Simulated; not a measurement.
# C2H7AlSi: Born-Oppenheimer dynamics

Aim: follow C2H7AlSi for 50 steps with a Langevin thermostat (1000 K) and see how far bonds stretch and how energy moves between motion and potential.

Program: an electronic-structure code, Gaussian basis. Level of theory: BLYP/6-31G* with D3(BJ) with three-body dispersion. These are calculated values, not measurements.

## (1) The geometry

The geometry comes from an earlier relaxation with PBE0-D4 in a triple-zeta def2 set; it is a stationary point, not always the lowest conformer.

11 atoms, charge 0, spin multiplicity 1.

Atoms are counted from 1 here; the program's logs count them from 0.

Bond lengths: Si1–C2 1.799 Å, Si1–Al4 2.551 Å, Si1–H5 1.482 Å, Si1–H6 1.492 Å, Si1–H7 1.613 Å, C2–C3 1.542 Å, C2–Al4 1.979 Å, C2–H8 1.084 Å, C3–Al4 1.931 Å, C3–H9 1.089 Å, C3–H10 1.090 Å, Al4–H7 1.857 Å, Al4–H11 1.570 Å. Angles: C2–Si1–Al4 50.6°, C2–Si1–H5 117.0°, C2–Si1–H6 124.4°, C2–Si1–H7 95.9°, Al4–Si1–H5 115.0°, Al4–Si1–H6 128.3°, Al4–Si1–H7 46.5°, H5–Si1–H6 110.0°, H5–Si1–H7 107.4°, H6–Si1–H7 96.9°, Si1–C2–C3 112.9°, Si1–C2–Al4 84.8°, Si1–C2–H8 122.5°, C3–C2–Al4 65.1°, C3–C2–H8 121.3°, Al4–C2–H8 133.8°, C2–C3–Al4 68.4°, C2–C3–H9 118.4° and more.

As a file:

```xyz
11

Si   -0.5228    1.0559   -0.8133
C    -0.7348   -0.1416    0.5121
C     0.5521   -0.3651    1.3314
Al    0.6810   -1.1592   -0.4240
H    -1.5286    1.0404   -1.9020
H     0.0016    2.4396   -0.6222
H     0.8347    0.4125   -1.4007
H    -1.7083   -0.4039    0.9100
H     1.0989    0.5072    1.6852
H     0.4195   -1.0845    2.1395
H     0.9719   -2.3583   -1.3955
```

## (2) The run

File in.yaml:

```yaml
crystal:
  periodic: [false, false, false]
  atoms:
    - {symbol: Si, position_ang: [-0.522760, 1.055862, -0.813276]}
    - {symbol: C, position_ang: [-0.734769, -0.141622, 0.512078]}
    - {symbol: C, position_ang: [0.552116, -0.365052, 1.331362]}
    - {symbol: Al, position_ang: [0.681042, -1.159174, -0.423963]}
    - {symbol: H, position_ang: [-1.528631, 1.040408, -1.902033]}
    - {symbol: H, position_ang: [0.001632, 2.439631, -0.622204]}
    - {symbol: H, position_ang: [0.834734, 0.412524, -1.400747]}
    - {symbol: H, position_ang: [-1.708319, -0.403940, 0.909995]}
    - {symbol: H, position_ang: [1.098878, 0.507250, 1.685249]}
    - {symbol: H, position_ang: [0.419530, -1.084455, 2.139490]}
    - {symbol: H, position_ang: [0.971948, -2.358333, -1.395453]}
basis:
  gaussian: {orbitals: "6-31G*"}
magnetization: {spin_polarized: true, initial_magnetization: 0}
hamiltonian: {xc: {name: BLYP}, dispersion: d3bjatm}
md: {timestep: 0.5 fs, n_steps: 50, ensemble: nvt_langevin, temperature: 1000, initial_velocities: maxwell_boltzmann, friction: 0.01, seed: 11}
```

Run with:

```sh
$ dft run in.yaml --threads 2 --pin off --events-out ev --progress --plain --max-ram 4352MiB
```

Log:

```text
Functional definition: BLYP
  name "BLYP"
  cite "Becke, Phys. Rev. A 38, 3098 (1988) doi:10.1103/PhysRevA.38.3098"
  cite "Lee, Yang & Parr, Phys. Rev. B 37, 785 (1988) doi:10.1103/PhysRevB.37.785"
  parameter beta = 0.0042
  parameter a = 0.04918
  parameter b = 0.132
  parameter c = 0.2533
  parameter d = 0.349
  exchange = b88_x(beta = beta)
  correlation = lyp_c(a = a, b = b, c = c, d = d)
1052 factors; their error is unknown
mean field evaluation 1: about -16643.5711 eV, gradient 5.2e1 eV
mean field evaluation 2: about -16532.4303 eV, gradient 1.2e2 eV
mean field evaluation 4: about -16657.7691 eV, gradient 6.3e0 eV
mean field evaluation 8: about -16658.0634 eV, gradient 2.1e-1 eV
mean field evaluation 16: about -16658.0636 eV, gradient 1.9e-5 eV
mean field -16658.06356715 eV, -612.1725448517 hartree, gradient 1.9e-5 eV, S^2 0.000000; 0 other end points of the search recorded, 0 dependent functions left out
the calculation of the forces begins
reference -16658.06393649 eV, -612.1725584247 hartree; 23, 23 occupied and 59, 59 virtual orbitals, 1052 factors
md step     0: t =     0.00 fs  T =   909.1 K  F+E_penalty+E_count = -16658.61623898 eV  E_kin = 1.292600 eV  (30 SCF iters)
these checks for a lower state are left out or cut short: starts, cluster_reference, orbital_swaps, neighbouring_geometries, increment
1052 factors; their error is unknown
mean field -16658.05464759 eV, -612.1722170638 hartree, gradient 1.9e-5 eV, S^2 0.000000; 0 other end points of the search recorded, 0 dependent functions left out
the calculation of the forces begins
reference -16658.05501675 eV, -612.1722306304 hartree; 23, 23 occupied and 59, 59 virtual orbitals, 1052 factors
md step     1: t =     0.50 fs  T =   943.7 K  F+E_penalty+E_count = -16658.60700065 eV  E_kin = 1.341782 eV  (32 SCF iters, 3 dispersion substeps)
these checks for a lower state are left out or cut short: starts, cluster_reference, orbital_swaps, neighbouring_geometries, increment
1052 factors; their error is unknown
mean field -16658.01729900 eV, -612.1708445287 hartree, gradient 1.9e-5 eV, S^2 0.000000; 0 other end points of the search recorded, 0 dependent functions left out
the calculation of the forces begins
reference -16658.01766805 eV, -612.1708580911 hartree; 23, 23 occupied and 59, 59 virtual orbitals, 1052 factors
md step     2: t =     1.00 fs  T =   933.2 K  F+E_penalty+E_count = -16658.56921472 eV  E_kin = 1.326936 eV  (32 SCF iters, 3 dispersion substeps)
[... from here on, the SCF cycles and remarks between the steps are left out ...]
md step     3: t =     1.50 fs  T =   866.1 K  F+E_penalty+E_count = -16658.50818575 eV  E_kin = 1.231489 eV  (32 SCF iters, 3 dispersion substeps)
md step     4: t =     2.00 fs  T =   831.4 K  F+E_penalty+E_count = -16658.43821563 eV  E_kin = 1.182102 eV  (32 SCF iters, 3 dispersion substeps)
md step     5: t =     2.50 fs  T =   805.9 K  F+E_penalty+E_count = -16658.37370679 eV  E_kin = 1.145834 eV  (32 SCF iters, 3 dispersion substeps)
md step     6: t =     3.00 fs  T =   787.6 K  F+E_penalty+E_count = -16658.31874218 eV  E_kin = 1.119917 eV  (32 SCF iters, 3 dispersion substeps)
md step     7: t =     3.50 fs  T =   724.1 K  F+E_penalty+E_count = -16658.27346860 eV  E_kin = 1.029579 eV  (32 SCF iters, 3 dispersion substeps)
md step     8: t =     4.00 fs  T =   667.1 K  F+E_penalty+E_count = -16658.24010300 eV  E_kin = 0.948593 eV  (32 SCF iters, 3 dispersion substeps)
md step     9: t =     4.50 fs  T =   656.1 K  F+E_penalty+E_count = -16658.22038096 eV  E_kin = 0.932859 eV  (32 SCF iters, 3 dispersion substeps)
md step    10: t =     5.00 fs  T =   636.5 K  F+E_penalty+E_count = -16658.20640915 eV  E_kin = 0.905062 eV  (32 SCF iters, 3 dispersion substeps)
md step    11: t =     5.50 fs  T =   634.1 K  F+E_penalty+E_count = -16658.19088523 eV  E_kin = 0.901544 eV  (31 SCF iters, 3 dispersion substeps)
md step    12: t =     6.00 fs  T =   626.2 K  F+E_penalty+E_count = -16658.16779572 eV  E_kin = 0.890344 eV  (32 SCF iters, 3 dispersion substeps)
md step    13: t =     6.50 fs  T =   618.6 K  F+E_penalty+E_count = -16658.13154327 eV  E_kin = 0.879515 eV  (32 SCF iters, 3 dispersion substeps)
md step    14: t =     7.00 fs  T =   530.8 K  F+E_penalty+E_count = -16658.07837033 eV  E_kin = 0.754679 eV  (32 SCF iters, 3 dispersion substeps)
md step    15: t =     7.50 fs  T =   504.4 K  F+E_penalty+E_count = -16658.01177404 eV  E_kin = 0.717145 eV  (32 SCF iters, 3 dispersion substeps)
md step    16: t =     8.00 fs  T =   476.7 K  F+E_penalty+E_count = -16657.94042545 eV  E_kin = 0.677737 eV  (32 SCF iters, 3 dispersion substeps)
md step    17: t =     8.50 fs  T =   432.5 K  F+E_penalty+E_count = -16657.87394358 eV  E_kin = 0.614978 eV  (32 SCF iters, 3 dispersion substeps)
md step    18: t =     9.00 fs  T =   408.2 K  F+E_penalty+E_count = -16657.81965088 eV  E_kin = 0.580362 eV  (32 SCF iters, 3 dispersion substeps)
md step    19: t =     9.50 fs  T =   390.7 K  F+E_penalty+E_count = -16657.79064462 eV  E_kin = 0.555486 eV  (32 SCF iters, 3 dispersion substeps)
md step    20: t =    10.00 fs  T =   405.6 K  F+E_penalty+E_count = -16657.78775824 eV  E_kin = 0.576709 eV  (32 SCF iters, 3 dispersion substeps)
md step    21: t =    10.50 fs  T =   432.7 K  F+E_penalty+E_count = -16657.80070196 eV  E_kin = 0.615274 eV  (32 SCF iters, 3 dispersion substeps)
md step    22: t =    11.00 fs  T =   459.5 K  F+E_penalty+E_count = -16657.81820776 eV  E_kin = 0.653296 eV  (32 SCF iters, 3 dispersion substeps)
md step    23: t =    11.50 fs  T =   543.7 K  F+E_penalty+E_count = -16657.83317876 eV  E_kin = 0.773069 eV  (32 SCF iters, 3 dispersion substeps)
md step    24: t =    12.00 fs  T =   546.0 K  F+E_penalty+E_count = -16657.83888926 eV  E_kin = 0.776277 eV  (32 SCF iters, 3 dispersion substeps)
md step    25: t =    12.50 fs  T =   579.8 K  F+E_penalty+E_count = -16657.82738952 eV  E_kin = 0.824452 eV  (33 SCF iters, 3 dispersion substeps)
md step    26: t =    13.00 fs  T =   575.7 K  F+E_penalty+E_count = -16657.80088239 eV  E_kin = 0.818542 eV  (33 SCF iters, 3 dispersion substeps)
md step    27: t =    13.50 fs  T =   571.2 K  F+E_penalty+E_count = -16657.76392951 eV  E_kin = 0.812161 eV  (33 SCF iters, 3 dispersion substeps)
md step    28: t =    14.00 fs  T =   529.5 K  F+E_penalty+E_count = -16657.72947481 eV  E_kin = 0.752922 eV  (33 SCF iters, 3 dispersion substeps)
md step    29: t =    14.50 fs  T =   484.9 K  F+E_penalty+E_count = -16657.70991358 eV  E_kin = 0.689472 eV  (33 SCF iters, 3 dispersion substeps)
md step    30: t =    15.00 fs  T =   519.0 K  F+E_penalty+E_count = -16657.70621037 eV  E_kin = 0.737882 eV  (33 SCF iters, 3 dispersion substeps)
md step    31: t =    15.50 fs  T =   569.4 K  F+E_penalty+E_count = -16657.71715481 eV  E_kin = 0.809569 eV  (33 SCF iters, 3 dispersion substeps)
md step    32: t =    16.00 fs  T =   611.0 K  F+E_penalty+E_count = -16657.73685810 eV  E_kin = 0.868794 eV  (32 SCF iters, 3 dispersion substeps)
md step    33: t =    16.50 fs  T =   653.0 K  F+E_penalty+E_count = -16657.75506665 eV  E_kin = 0.928445 eV  (32 SCF iters, 3 dispersion substeps)
md step    34: t =    17.00 fs  T =   625.6 K  F+E_penalty+E_count = -16657.76267029 eV  E_kin = 0.889502 eV  (32 SCF iters, 3 dispersion substeps)
md step    35: t =    17.50 fs  T =   642.3 K  F+E_penalty+E_count = -16657.76138262 eV  E_kin = 0.913305 eV  (32 SCF iters, 3 dispersion substeps)
md step    36: t =    18.00 fs  T =   569.7 K  F+E_penalty+E_count = -16657.75451433 eV  E_kin = 0.810071 eV  (32 SCF iters, 3 dispersion substeps)
md step    37: t =    18.50 fs  T =   594.1 K  F+E_penalty+E_count = -16657.74515578 eV  E_kin = 0.844686 eV  (32 SCF iters, 3 dispersion substeps)
md step    38: t =    19.00 fs  T =   545.0 K  F+E_penalty+E_count = -16657.74313583 eV  E_kin = 0.774886 eV  (32 SCF iters, 3 dispersion substeps)
md step    39: t =    19.50 fs  T =   567.3 K  F+E_penalty+E_count = -16657.75584835 eV  E_kin = 0.806676 eV  (32 SCF iters, 3 dispersion substeps)
md step    40: t =    20.00 fs  T =   590.5 K  F+E_penalty+E_count = -16657.78430640 eV  E_kin = 0.839594 eV  (32 SCF iters, 3 dispersion substeps)
md step    41: t =    20.50 fs  T =   640.0 K  F+E_penalty+E_count = -16657.83059171 eV  E_kin = 0.910058 eV  (32 SCF iters, 3 dispersion substeps)
md step    42: t =    21.00 fs  T =   687.1 K  F+E_penalty+E_count = -16657.89686705 eV  E_kin = 0.976978 eV  (32 SCF iters, 3 dispersion substeps)
md step    43: t =    21.50 fs  T =   685.8 K  F+E_penalty+E_count = -16657.97000338 eV  E_kin = 0.975042 eV  (32 SCF iters, 3 dispersion substeps)
md step    44: t =    22.00 fs  T =   774.1 K  F+E_penalty+E_count = -16658.03687140 eV  E_kin = 1.100651 eV  (32 SCF iters, 3 dispersion substeps)
md step    45: t =    22.50 fs  T =   840.9 K  F+E_penalty+E_count = -16658.08223079 eV  E_kin = 1.195681 eV  (32 SCF iters, 3 dispersion substeps)
md step    46: t =    23.00 fs  T =   819.6 K  F+E_penalty+E_count = -16658.08866651 eV  E_kin = 1.165390 eV  (32 SCF iters, 3 dispersion substeps)
md step    47: t =    23.50 fs  T =   813.6 K  F+E_penalty+E_count = -16658.06000416 eV  E_kin = 1.156770 eV  (32 SCF iters, 3 dispersion substeps)
md step    48: t =    24.00 fs  T =   723.6 K  F+E_penalty+E_count = -16658.00763559 eV  E_kin = 1.028857 eV  (33 SCF iters, 3 dispersion substeps)
md step    49: t =    24.50 fs  T =   658.4 K  F+E_penalty+E_count = -16657.93849426 eV  E_kin = 0.936207 eV  (32 SCF iters, 3 dispersion substeps)
these checks for a lower state are left out or cut short: starts, cluster_reference, orbital_swaps, neighbouring_geometries, increment
1052 factors; their error is unknown
mean field -16657.31577145 eV, -612.1450638666 hartree, gradient 1.8e-5 eV, S^2 0.000000; 0 other end points of the search recorded, 0 dependent functions left out
the calculation of the forces begins
reference -16657.31613880 eV, -612.1450773665 hartree; 23, 23 occupied and 59, 59 virtual orbitals, 1052 factors
1052 factors; their error is unknown
mean field evaluation 416: about -16657.2218 eV, gradient 5.8e0 eV
mean field -16657.31577145 eV, -612.1450638665 hartree, gradient 2.5e-5 eV, S^2 0.000000; 1 other end points of the search recorded, 0 dependent functions left out
the calculation of the forces begins
reference -16657.31613880 eV, -612.1450773665 hartree; 23, 23 occupied and 59, 59 virtual orbitals, 1052 factors
md step    50: t =    25.00 fs  T =   596.6 K  F+E_penalty+E_count = -16657.86160843 eV  E_kin = 0.848339 eV  (32 SCF iters, 3 dispersion substeps)
Total energy: -16657.86197578 eV, -612.1651365056 hartree
Atom 0 at    -0.624010     1.120558    -0.766142 Å, force    -0.663604     1.162280     1.626269 eV/Å
Atom 1 at    -0.923839    -0.299803     0.448992 Å, force    -0.425889    -0.201474     0.466886 eV/Å
Atom 2 at     0.437063    -0.368198     1.256914 Å, force     0.321794     1.547460     0.764418 eV/Å
Atom 3 at     0.826703    -1.160874    -0.394135 Å, force    -0.644748    -0.984914    -1.529357 eV/Å
Atom 4 at    -1.236712     1.401689    -2.093873 Å, force    -0.361922    -0.302069     0.009863 eV/Å
Atom 5 at    -0.207119     2.573838    -0.172192 Å, force    -0.283011    -1.267634    -0.498734 eV/Å
Atom 6 at     0.722009     0.599172    -1.162128 Å, force     1.143686    -0.334192    -0.457660 eV/Å
Atom 7 at    -1.852145    -0.539195     1.123728 Å, force     1.409254     0.384051    -1.667926 eV/Å
Atom 8 at     0.913413     0.601004     1.466568 Å, force     0.150735     0.236143     0.001387 eV/Å
Atom 9 at     0.444198    -0.852980     2.215043 Å, force    -0.425347    -0.871964     0.540300 eV/Å
Atom 10 at     1.283394    -2.214139    -1.605034 Å, force    -0.220948     0.632312     0.744555 eV/Å
Dipole moment:     0.067181    -0.014721     0.049590 e Å
```

Run time: 2.7 min. Hardware: 2 threads of Arm Neoverse V1, shared host; peak memory 0.43 GiB.

## (3) Frames and traces

Every 4 steps, with energies from the start:

| time (fs) | T (K) | potential (meV) | Al4–H7 (Å) |
| --- | --- | --- | --- |
| 0.0 | 909 | 0.0 | 1.857 |
| 2.0 | 831 | 178.0 | 1.906 |
| 4.0 | 667 | 376.1 | 1.942 |
| 6.0 | 626 | 448.4 | 1.950 |
| 8.0 | 477 | 675.8 | 1.948 |
| 10.0 | 406 | 828.5 | 1.918 |
| 12.0 | 546 | 777.4 | 1.855 |
| 14.0 | 530 | 886.8 | 1.784 |
| 16.0 | 611 | 879.4 | 1.712 |
| 18.0 | 570 | 861.7 | 1.667 |
| 20.0 | 590 | 831.9 | 1.683 |
| 22.0 | 774 | 579.4 | 1.764 |
| 24.0 | 724 | 608.6 | 1.871 |

Positions (Å) and forces (eV/Å) at 25.0 fs:

```xyz
11

Si   -0.624    1.121   -0.766   -0.664    1.162    1.626
C    -0.924   -0.300    0.449   -0.426   -0.201    0.467
C     0.437   -0.368    1.257    0.322    1.547    0.764
Al    0.827   -1.161   -0.394   -0.645   -0.985   -1.529
H    -1.237    1.402   -2.094   -0.362   -0.302    0.010
H    -0.207    2.574   -0.172   -0.283   -1.268   -0.499
H     0.722    0.599   -1.162    1.144   -0.334   -0.458
H    -1.852   -0.539    1.124    1.409    0.384   -1.668
H     0.913    0.601    1.467    0.151    0.236    0.001
H     0.444   -0.853    2.215   -0.425   -0.872    0.540
H     1.283   -2.214   -1.605   -0.221    0.632    0.745
```

## (4) What came out

| quantity | value |
| --- | --- |
| length | 50 steps of 0.5 fs |
| temperature, first and last frame | 909, 597 K |
| temperature, second half | mean 633 K, from 485 to 841 K |
| swing of the potential | 910 meV |
| range of Al4–H7 | 1.663 to 1.951 Å |

**Reading.** From 909 K at the start the temperature swings between 391 and 944 K: with 11 atoms it has no steady value yet; starting near a minimum, about half of the kinetic energy flows into the potential. Al4–H7 swings most, by 0.29 Å; no bond breaks. A run of 25 fs gives no averages.
